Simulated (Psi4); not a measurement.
# AsF3 (arsenic trifluoride) at B3LYP/6-31G(d) (Cartesian functions)

Aim: the vertical singlet–triplet gap of AsF3 (arsenic trifluoride) at B3LYP/6-31G* (Cartesian functions), from 2 runs. 

The calculation is run with Psi4 1.11.

20 further runs of the same task are left out: 19 that didn't finish, 1 set aside as unsound or not needed.

**Measured values to compare with.**

From NIST CCCBDB, for the gas: dipole moment 2.59 D.

How close the calculation comes is told below.

**1. The system as given**

AsF3 has 4 atoms, charge 0, and is taken as a singlet. SMILES: `F[As](F)F`. The shape is that of a PBE0-D4/def2-TZVP optimisation.

Bond lengths: F1–As2 1.715 Å, As2–F3 1.715 Å, As2–F4 1.715 Å. Angles: F1–As2–F3 95.9°, F1–As2–F4 95.9°, F3–As2–F4 95.9°.

**2. Energy and forces at B3LYP/6-31G(d) (Cartesian functions)**

Contents of calc.py:

```python
import psi4

psi4.set_memory(2200000000)
psi4.set_num_threads(1)
psi4.core.set_output_file('run.log', False)

geom = psi4.geometry("""
0 1
F     -0.445870     0.395590     1.362650
As    -0.461950    -0.457240    -0.125630
F      1.203970    -0.865930    -0.112740
F     -0.296160     0.927580    -1.124280
symmetry c1
""")

psi4.set_options({
    'puream': False,
    'e_convergence': 1e-09,
    'd_convergence': 1e-08,
    'scf_type': 'pk',
    'dft_radial_points': 99,
    'dft_spherical_points': 590,
})

e_tot, wfn = psi4.gradient("b3lyp/6-31G*", return_wfn=True)
psi4.oeprop(wfn, "WIBERG_LOWDIN_INDICES", "MULLIKEN_CHARGES", "MAYER_INDICES", title="B3LYP")
print('gradient / Eh bohr^-1')
print(e_tot.np.round(6))
print(f'energy = {wfn.energy():.10f} Eh')
```

Launch:

```bash
$ python calc.py
```

run.log:

```text
[...]
  Running in c1 symmetry.
[...]
  Nuclear repulsion =  325.340009706749868
[...]
  Multiplicity = 1
[...]
  Nalpha       = 30
  Nbeta        = 30
[...]
    Number of basis functions: 80
[...]
   @RKS iter   1: -2534.19951483004843   -2.47195e+00   3.46934e-02 DIIS/ADIIS
[...]
   @RKS iter  11: -2535.21717553720828    1.36424e-12   2.07168e-09 DIIS
[...]
    Orbital Energies [Eh]
    ---------------------
    Doubly Occupied:
       1A   -425.987549     2A    -53.974859     3A    -48.267427
       4A    -48.267427     5A    -48.265663     6A    -24.708267
       7A    -24.708265     8A    -24.708258     9A     -7.124438
      10A     -5.182210    11A     -5.182210    12A     -5.175528
      13A     -1.753834    14A     -1.753833    15A     -1.747531
      16A     -1.747531    17A     -1.744157    18A     -1.218567
      19A     -1.176059    20A     -1.176052    21A     -0.656056
      22A     -0.508367    23A     -0.508364    24A     -0.478060
      25A     -0.439598    26A     -0.439596    27A     -0.414184
      28A     -0.414180    29A     -0.405584    30A     -0.340691
[...]
  @RKS Final Energy: -2535.21717553720828
   => Energetics <=
    Nuclear Repulsion Energy =            325.3400097067498677
    One-Electron Energy =               -4179.0235374506910375
    Two-Electron Energy =                1410.7170353131730280
    DFT Exchange-Correlation Energy =     -92.2506831064398369
    Empirical Dispersion Energy =           0.0000000000000000
    VV10 Nonlocal Energy =                  0.0000000000000000
    Total Energy =                      -2535.2171755372078223
[...]
 Multipole Moments:
 ------------------------------------------------------------------------------------
     Multipole            Electronic (a.u.)      Nuclear  (a.u.)        Total (a.u.)
 ------------------------------------------------------------------------------------
 L = 1.  Multiply by 2.5417464519 to convert [e a0] to [Debye]
 Dipole X            :         -1.8756165            1.2532689           -0.6223476
 Dipole Y            :         -1.8565355            1.2404974           -0.6160382
 Dipole Z            :         -0.5101211            0.3408356           -0.1692855
 Magnitude           :                                                    0.8918953
[...]
  -Total Gradient:
     Atom            X                  Y                   Z
    ------   -----------------  -----------------  -----------------
       1        0.000987782954    -0.005744134781    -0.011628886847
       2        0.011526411702     0.011401500541     0.003126226355
       3       -0.012272489993     0.004356444574     0.000230867540
       4       -0.000210567498    -0.010050893415     0.008269738932
[...]
  Mulliken Charges: (a.u.)
   Center  Symbol    Alpha    Beta     Spin     Total
       1     F     4.67620  4.67620  0.00000 -0.35240
       2    AS    15.97141 15.97141  0.00000  1.05718
       3     F     4.67619  4.67619  0.00000 -0.35239
       4     F     4.67620  4.67620  0.00000 -0.35239
   Total alpha = 30.00000, Total beta = 30.00000, Total charge =  0.00000
  Mayer Bond Indices:
[...]
```

Standard output:

```text
gradient / Eh bohr^-1
[[ 0.000988 -0.005744 -0.011629]
 [ 0.011526  0.011402  0.003126]
 [-0.012272  0.004356  0.000231]
 [-0.000211 -0.010051  0.00827 ]]
energy = -2535.2171755372 Eh
```

Run time: 39 s. Hardware: 1 thread of Intel Xeon at 2.50GHz (Skylake/Cascade Lake), shared host; peak memory 0.7 GiB.

**3. The triplet: the energy at UB3LYP/6-31G(d) (Cartesian functions)**

Contents of job.in:

```
memory 2200 mb

molecule mol {
  0 3
  F     -0.445870     0.395590     1.362650
  As    -0.461950    -0.457240    -0.125630
  F      1.203970    -0.865930    -0.112740
  F     -0.296160     0.927580    -1.124280
  units angstrom
  symmetry c1
}

set globals {
  basis 6-31G*
  reference uks
  puream false
  e_convergence 1e-09
  d_convergence 1e-08
  scf_type pk
  dft_radial_points 99
  dft_spherical_points 590
  maxiter 100
}

e, wfn = energy('b3lyp', return_wfn=True)
```

Launch:

```bash
$ psi4 -n 1 job.in job.out
```

job.out:

```text
[...]
  Running in c1 symmetry.
[...]
  Nuclear repulsion =  325.340009706749868
[...]
  Multiplicity = 3
[...]
  Nalpha       = 31
  Nbeta        = 29
[...]
    Number of basis functions: 80
[...]
   @UKS iter   1: -2533.92622267416846   -2.19866e+00   3.48823e-02 DIIS/ADIIS
[...]
   @UKS iter  21: -2534.98771013398482    1.00044e-11   5.01383e-09 DIIS
[...]
   @S^2 Observed:                2.003854308E+00
[...]
    Orbital Energies [Eh]
    ---------------------
    Alpha Occupied:
       1A   -425.998160     2A    -53.984492     3A    -48.277788
       4A    -48.277503     5A    -48.275341     6A    -24.734749
       7A    -24.734746     8A    -24.731716     9A     -7.136866
      10A     -5.196165    11A     -5.195899    12A     -5.187323
      13A     -1.768758    14A     -1.766615    15A     -1.762007
      16A     -1.759435    17A     -1.756323    18A     -1.242005
      19A     -1.201705    20A     -1.200911    21A     -0.683672
      22A     -0.538460    23A     -0.534229    24A     -0.502771
      25A     -0.463368    26A     -0.462700    27A     -0.434589
      28A     -0.434315    29A     -0.426264    30A     -0.392669
      31A     -0.117895
[...]
  @UKS Final Energy: -2534.98771013398482
   => Energetics <=
    Nuclear Repulsion Energy =            325.3400097067498677
    One-Electron Energy =               -4178.0394718970164831
    Two-Electron Energy =                1409.9258527390595646
    DFT Exchange-Correlation Energy =     -92.2141006827772429
    Empirical Dispersion Energy =           0.0000000000000000
    VV10 Nonlocal Energy =                  0.0000000000000000
    Total Energy =                      -2534.9877101339848195
[...]
 Multipole Moments:
 ------------------------------------------------------------------------------------
     Multipole            Electronic (a.u.)      Nuclear  (a.u.)        Total (a.u.)
 ------------------------------------------------------------------------------------
 L = 1.  Multiply by 2.5417464519 to convert [e a0] to [Debye]
 Dipole X            :         -1.8096984            1.2532689           -0.5564295
 Dipole Y            :         -1.7090492            1.2404974           -0.4685518
 Dipole Z            :         -0.3463366            0.3408356           -0.0055010
 Magnitude           :                                                    0.7274509
[...]
```

It took 55 s on 1 thread of Intel Xeon at 2.50GHz (Skylake/Cascade Lake), shared host; peak memory 0.7 GiB.

**4. What came out**

At B3LYP/6-31G* (Cartesian functions):

| quantity | value |
| --- | --- |
| singlet: total energy | -2535.21718 Eh |
| singlet: dipole moment | 2.27 D |
| singlet: HOMO energy | -9.27 eV |
| singlet: LUMO energy | -0.83 eV |
| singlet: HOMO–LUMO gap | 8.44 eV |
| singlet: largest force on an atom | 0.849 eV/Å |
| triplet: total energy | -2534.98771 Eh |
| triplet: dipole moment | 1.85 D |
| triplet: HOMO energy (highest over α and β) | -3.21 eV |
| triplet: ⟨S²⟩ | 2.004 |
| vertical energy of the triplet above the singlet | 6.244 eV |

At this shape the triplet lies 6.24 eV (602 kJ/mol) above the singlet. The largest force (singlet) is 0.85 eV/Å: the shape isn't a stationary point for this species at this level. At B3LYP/6-31G*: The measured dipole moment is 2.59 D (NIST CCCBDB); the computed value is 0.32 D (12 %) too low.
